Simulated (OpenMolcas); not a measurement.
# Mo⁵⁺ among point charges: CASSCF and CASPT2 levels and susceptibility

Aim: the splitting of the states of Mo⁵⁺ in the field of 4 point charges, its lowest levels with spin-orbit coupling and its magnetic susceptibility.

Method: state-averaged CASSCF and CASPT2, spin-orbit coupling by RASSI with atomic mean-field integrals. Code: OpenMolcas 26.06.

### Step 1. Starting point

```
Species                           : Mo⁵⁺ (molybdenum, Z = 42, 37 electrons)
Basis                             : ANO-RCC-VDZP [6s5p3d1f], 43 functions
Scalar Hamiltonian                : DKH2, point nucleus
Inactive shells                   : 1s 2s 2p 3s 3p 3d 4s 4p
Active space                      : 1 electron in 5 orbitals (4d)
Some configurations of this space : 4d
Orbitals                          : optimised for each spin and parity, averaged over all roots
```

The outer shells:

4d
```
4d [↑ ][  ][  ][  ][  ]
```

The ion sits among 4 point charges of -1.6 e arranged as a tetrahedron (Td), 1.96 Å from the ion.

The work runs as a chain of OpenMolcas steps in one folder; each step below is one input file. Labels, J, g values, rates, χT and fits are worked out afterwards by a script from the matrices that RASSI stores.

### Step 2. One- and two-electron integrals

a.inp reads:

```
&GATEWAY
Coord
1

Mo 0.0 0.0 0.0
Basis=ANO-RCC-VDZP
Group=NoSym
NoMove
AngMom=0.0 0.0 0.0
AMFI
XField
4 Angstrom 0
1.131607 1.131607 1.131607 -1.600000
1.131607 -1.131607 -1.131607 -1.600000
-1.131607 1.131607 -1.131607 -1.600000
-1.131607 -1.131607 1.131607 -1.600000
&SEWARD
```

On the command line:

```console
$ OMP_NUM_THREADS=1 MOLCAS_MEM=1689 MOLCAS_PROJECT=a pymolcas a.inp > a.log
```

What it wrote:

```text
Basis set label: MO.ANO-RCC...6S5P3D1F.

      Electronic valence basis set:
      ------------------
      Associated Effective Charge  42.000000 au
      Associated Actual Charge     42.000000 au
      Nuclear Model: Point charge

      Shell  nPrim  nBasis  Cartesian Spherical Contaminant
         s      21       6        X
         p      18       5        X
         d      13       3                 X
         f       6       1                 X
                  Relativistic Douglas-Kroll-Hess integrals:
                    - DKH order of Hamiltonian: 2
                    - DKH order of Properties : 0
                  Atomic mean-field integrals
```

### Step 3. Reference wave functions, doublets, 5 roots

a.inp reads:

```
&RASSCF
FileOrb=start.orb
Symmetry=1
Spin=2
nActEl=1 0 0
Inactive=18
Ras2=5
CIRoot=5 5 1
SDav=5
CIMx=300
Iter=120 100
PrWF=0.3
OrbListing=Nothing
MaxOrb=0
>>> COPY $Project.JobIph JOB001
```

On the command line:

```console
$ OMP_NUM_THREADS=1 MOLCAS_MEM=1689 MOLCAS_PROJECT=a pymolcas a.inp > a.log
```

start.orb holds the contracted functions of the basis, ordered by shell, or the orbitals of the step before.

What it wrote:

```text
Wave function specifications:
      -----------------------------

      Number of closed shell electrons          36
      Number of electrons in active shells       1
      Max number of holes in RAS1 space          0
      Max nr of electrons in RAS3 space          0
      Number of inactive orbitals               18
      Number of active orbitals                  5
      Number of secondary orbitals              20
      Spin quantum number                      0.5
      State symmetry                             1
Orbital specifications:
      -----------------------

      Symmetry species                           1
                                                 a
      Frozen orbitals                            0
      Inactive orbitals                         18
      Active orbitals                            5
      RAS1 orbitals                              0
      RAS2 orbitals                              5
      RAS3 orbitals                              0
      Secondary orbitals                        20
      Deleted orbitals                           0
      Number of basis functions                 43
      Number of CSFs                             5
      Number of root(s) required                 5
      Iter CI   SX   CI       RASSCF       Energy    max ROT     max BLB   max BLB  Level Ln srch  Step   QN
          iter iter root      energy       change     param      element    value   shift minimum  type update
 Nr of preliminary CI iterations:   1
      Total energies have been shifted. Add                -4000.00 au
        1   1    7    0   -48.90713368    0.00E+00   3.19E-01*  16  29 1 -4.38E-01*  0.00   0.00    SX    NO
        2   1    6    0   -49.17815634   -2.71E-01*  1.75E-02   12  21 1 -5.88E-02*  0.06   0.00    SX    NO
        3   1    6    0   -49.18091359   -2.76E-03*  5.60E-03    8  30 1  7.27E-03*  0.05   0.00    SX    NO
        4   1    5    0   -49.18098475   -7.12E-05*  1.42E-03   17  30 1  1.29E-03*  0.05   0.00    SX    NO
        5   1    5    0   -49.18098816   -3.41E-06* -3.32E-04   17  30 1 -2.70E-04*  0.05   0.86    QN   YES
        6   1    4    0   -49.18098840   -2.33E-07*  3.84E-05   16  20 1  8.72E-05   0.05   1.12    QN   YES
        7   1    4    0   -49.18098841   -1.08E-08*  1.15E-05   18  19 1  1.19E-05   0.05   1.03    QN   YES
        8   1    3    0   -49.18098841   -3.37E-10  -3.29E-06   17  27 1 -9.62E-07   0.05   0.91    QN   YES
      Convergence after  8 iterations
        9   1    3    0   -49.18098841   -1.14E-11  -3.29E-06   18  28 1 -8.15E-08   0.05   0.91    QN   YES
      Natural orbitals and occupation numbers for root  1
      sym 1:   0.000000   0.000000   0.000000   0.000000   1.000000
      Natural orbitals and occupation numbers for root  2
      sym 1:  -0.000000   0.000000   1.000000   0.000000  -0.000000
      Natural orbitals and occupation numbers for root  3
      sym 1:  -0.000000   1.000000   0.000000   0.000000   0.000000
::    RASSCF root number  1 Total energy:  -4049.18989707
::    RASSCF root number  2 Total energy:  -4049.18989707
::    RASSCF root number  3 Total energy:  -4049.17504930
::    RASSCF root number  4 Total energy:  -4049.17504930
::    RASSCF root number  5 Total energy:  -4049.17504930
```

### Step 4. State interaction with spin-orbit coupling

a.inp reads:

```
&RASSI
NrOfJobIphs=1 5
1 2 3 4 5
IphNames
JOB001
EJob
SpinOrbit
DIPRint=1.0
SOCoupling=1000.0
Subsets=2
Property=9
'ANGMOM' 1 'ANGMOM' 2 'ANGMOM' 3 'MLTPL  1' 1 'MLTPL  1' 2 'MLTPL  1' 3
'AMFI' 1 'AMFI' 2 'AMFI' 3
SOProperty=3
'ANGMOM' 1 'ANGMOM' 2 'ANGMOM' 3
```

On the command line:

```console
$ OMP_NUM_THREADS=1 MOLCAS_MEM=1689 MOLCAS_PROJECT=a pymolcas a.inp > a.log
```

What it wrote:

```text
SPIN-FREE ENERGIES:
  (Shifted by EMIN (a.u.) =      -4049.1898970673)

 SF State       Relative EMIN(au)   Rel lowest level(eV)    D:o, cm**(-1)      L_eff

     1             0.0000000000        0.0000000000              0.0000         2.0
     2             0.0000000000        0.0000000000              0.0000         2.0
     3             0.0148477671        0.4040283249           3258.7082         2.0
     4             0.0148477671        0.4040283249           3258.7082         2.0
     5             0.0148477671        0.4040283249           3258.7082         2.0
     Dipole printing threshold changed to   1.00000000E+00

++ Dipole transition strengths (spin-free states):
   -----------------------------------------------
     for osc. strength at least  1.00000000E+00

  ( Max oscillator strength is only    1.8962018191813371E-007 )
--
Eigenvalues of complex Hamiltonian:
   -----------------------------------
  (Shifted by EMIN (a.u.) =      -4049.1898970673)

 SO State       Relative EMIN(au)   Rel lowest level(eV)    D:o, cm**(-1)     J-value

     1            -0.0021676589        0.0000000000              0.0000         1.5
     2            -0.0021676589        0.0000000000              0.0000         1.5
     3            -0.0021676589        0.0000000000              0.0000         1.2
     4            -0.0021676589        0.0000000000              0.0000         1.3
     5             0.0147350677        0.4599466230           3709.7197         2.0
     6             0.0147350677        0.4599466230           3709.7197         2.0
     7             0.0147350677        0.4599466230           3709.7197         1.5
     8             0.0147350677        0.4599466230           3709.7197         1.5
     9             0.0194084835        0.5871167456           4735.4159         2.0
    10             0.0194084835        0.5871167456           4735.4159         2.0
Weights of the five most important spin-orbit-free states for each spin-orbit state.

 SO State  Total energy (au)           Spin-free states, spin, and weights
 -------------------------------------------------------------------------------------------------------
    1        -0.002168       2 0.5  0.7640    1 0.5  0.1078    3 0.5  0.0631    4 0.5  0.0497    5 0.5  0.0154
    2        -0.002168       1 0.5  0.5196    2 0.5  0.3522    5 0.5  0.0835    3 0.5  0.0264    4 0.5  0.0184
    3        -0.002168       1 0.5  0.5722    2 0.5  0.2995    3 0.5  0.0746    5 0.5  0.0306    4 0.5  0.0231
    4        -0.002168       1 0.5  0.5440    2 0.5  0.3278    4 0.5  0.0798    5 0.5  0.0415    3 0.5  0.0069
    5         0.014735       5 0.5  0.5812    3 0.5  0.1454    4 0.5  0.1452    1 0.5  0.0645    2 0.5  0.0638
    6         0.014735       5 0.5  0.5812    3 0.5  0.1469    4 0.5  0.1437    2 0.5  0.0645    1 0.5  0.0638
    7         0.014735       4 0.5  0.4381    3 0.5  0.4336    1 0.5  0.0643    2 0.5  0.0640    5 0.5  0.0000
    8         0.014735       3 0.5  0.4365    4 0.5  0.4353    2 0.5  0.0643    1 0.5  0.0639    5 0.5  0.0000
    9         0.019408       5 0.5  0.3333    4 0.5  0.3333    3 0.5  0.3333    1 0.5  0.0000    2 0.5  0.0000
   10         0.019408       3 0.5  0.3333    4 0.5  0.3333    5 0.5  0.3333    2 0.5  0.0000    1 0.5  0.0000
 -------------------------------------------------------------------------------------------------------
```

These steps: 1.8 s of run time, 1 thread of Arm Neoverse V1, shared host.

Spin-free states, with their symmetry labels:

| state | degeneracy | E (cm-1) | free-ion L (%) |
| --- | --- | --- | --- |
| 2E | 2 | 0 | D (100) |
| 2T2 | 3 | 3259 | D (100) |

With spin-orbit coupling:

```csv
E (cm-1),Degeneracy,Label,2S+1,g
0.0,4,Γ8,2,
3710,4,Γ8,2,
4735,2,Γ7,2,2.00 2.00 2.00
```

Principal g values are given for doublets only; a zero marks a field direction without first-order Zeeman splitting.

Powder χT (cm³ K/mol): 0.15 at 2 K, 0.15 at 5 K, 0.15 at 10 K, 0.16 at 20 K, 0.16 at 50 K, 0.17 at 100 K, 0.18 at 150 K, 0.19 at 200 K, 0.20 at 250 K, 0.21 at 300 K.

A ligand-field fit to the states below 45000 cm-1 gives 10Dq = -3259 cm-1, the gap between the two states.

Orbitals of the lowest block (energies include the constant potential of the surroundings):

| shell | space | energy (hartree) | mean occupation | ⟨r²⟩ (bohr²) |
| --- | --- | --- | --- | --- |
| 1s | inactive | -739.4647 | 2.000 | 0.00163 |
| 2s | inactive | -107.9116 | 2.000 | 0.0277 |
| 2p | inactive | -96.3663 | 6.000 | 0.0219 |
| 3s | inactive | -20.1887 | 2.000 | 0.208 |
| 3p | inactive | -16.2916 | 6.000 | 0.213 |
| 3d | inactive | -9.9274 | 10.000 | 0.205 |
| 4s | inactive | -3.5233 | 2.000 | 1.37 |
| 4p | inactive | -2.3162 | 6.000 | 1.58 |
| 4d | RAS2 |  | 1.000 | 2.47 |

### Step 5. CASPT2: IPEA 0.25, imaginary shift 0.1 (closed shells correlated: 4s 4p)

a.inp reads:

```
>>> COPY JOB001 $Project.JobIph
&CASPT2
Multistate=5 1 2 3 4 5
NoMult
Frozen=14
IPEA=0.25
Imaginary=0.1
MaxIter=60
WThr=0.0 0.3 0.05
PrWF=0.5
NoMix
```

What it wrote:

```text
Orbital specifications:
      -----------------------

      Symmetry species                           1
                                                 a
      Frozen orbitals                           14
      Inactive orbitals                          4
      Active orbitals                            5
      Secondary orbitals                        20
      Deleted orbitals                           0
      Number of basis functions                 43
Type of calculation                        SS-CASPT2
      Fock operator                              state-specific
      IPEA shift                                 0.25
      Real shift                                 0.00
      Imaginary shift                            0.10
      The input orbitals will be transformed to quasi-canonical
Reference energy:       -4049.1898970673
      E2 (Non-variational):      -0.1662557202
      Shift correction:          -0.0000763082
      E2 (Variational):          -0.1663320285
      Total energy:           -4049.3562290958
      Residual norm:              0.0000001409
      Reference weight:           0.96650
      Contributions to the CASPT2 correlation energy
      Active & Virtual Only:          0.0000000000
      One Inactive Excited:          -0.0359812968
      Two Inactive Excited:          -0.1302744235
Reference energy:       -4049.1898970673
      E2 (Non-variational):      -0.1662551902
      Shift correction:          -0.0000763070
      E2 (Variational):          -0.1663314973
      Total energy:           -4049.3562285646
      Residual norm:              0.0000001409
      Reference weight:           0.96650
      Contributions to the CASPT2 correlation energy
      Active & Virtual Only:          0.0000000000
      One Inactive Excited:          -0.0359807516
      Two Inactive Excited:          -0.1302744386
::    CASPT2 Root  1     Total energy:  -4049.35622910
::    CASPT2 Root  2     Total energy:  -4049.35622856
::    CASPT2 Root  3     Total energy:  -4049.34195848
::    CASPT2 Root  4     Total energy:  -4049.34195845
::    CASPT2 Root  5     Total energy:  -4049.34139789
```

This run took 0.67 s in all on 1 thread of Arm Neoverse V1, shared host.

SS-CASPT2: lowest energy less the reference's lowest, -0.1663 hartree; reference weights 0.966 to 0.967.

States without spin-orbit coupling:

| state | degeneracy | E (cm-1) | free-ion L (%) |
| --- | --- | --- | --- |
| 2E | 2 | 0 | D (100) |
| 2T2 | 3 | 3173 | D (100) |

With spin-orbit coupling:

| E (cm-1) | Degeneracy | Label | 2S+1 | g |
| --- | --- | --- | --- | --- |
| 0 | 4 | Γ8 | 2 |  |
| 3650 | 4 | Γ8 | 2 |  |
| 4660 | 2 | Γ7 | 2 | 2.00 2.00 2.00 |

Powder χT (cm³ K/mol): 0.15 at 2 K, 0.15 at 5 K, 0.15 at 10 K, 0.16 at 20 K, 0.16 at 50 K, 0.17 at 100 K, 0.18 at 150 K, 0.19 at 200 K, 0.20 at 250 K, 0.21 at 300 K.

A ligand-field fit to the states below 45000 cm-1 gives 10Dq = -3173 cm-1, the gap between the two states.

### Step 6. The methods side by side

A. CASSCF
B. SS-CASPT2, IPEA 0.25, imaginary shift 0.1 (closed shells correlated: 4s 4p)

| method | ground state | first state of that spin (cm-1) | first gap with spin-orbit (cm-1) | χT at 300 K |
| --- | --- | --- | --- | --- |
| A | 2E | 2T2 3259 | 3709.7 | 0.21 |
| B | 2E | 2T2 3173 | 3646.4 | 0.21 |

### Step 7. Summary of results

| quantity | value |
| --- | --- |
| method | SS-CASPT2, IPEA 0.25, imaginary shift 0.1 (closed shells correlated: 4s 4p) |
| spin-free ground state | 2E, 2-fold in its orbital part |
| first state of the same spin within the active space | 2T2 at 3170 cm⁻¹ |
| lowest level | 4-fold Γ8 |
| next level | 3646.4 cm⁻¹ |
| χT at 300 K | 0.21 cm³ K/mol |
| effective moment at 300 K | 1.30 μB |

Cost by method:

| method | time of its own steps | time with the reference |
| --- | --- | --- |
| A. CASSCF | 1.8 s | 1.8 s |
| B. SS-CASPT2, IPEA 0.25, imaginary shift 0.1, +4s 4p | 0.67 s | 2.5 s |

Times are of one thread on a shared host.

**Reading.** The spin-free ground state (2E) comes to 100 % from free-ion D terms and keeps the highest spin of the shell. χT at 300 K is 0.21, against 0.38 cm³ K/mol for the spin alone, so orbital moment lowers it. A ligand-field fit to the states below 45000 cm-1 gives 10Dq = -3173 cm-1, the gap between the two states. CASPT2 does not keep the components of a term degenerate, and the means are used. An orbital doublet at a regular site is open to a Jahn-Teller distortion, which this geometry leaves out. The field of point charges can differ much from that of real complexes. This is an electrostatic model: the charges have no orbitals.
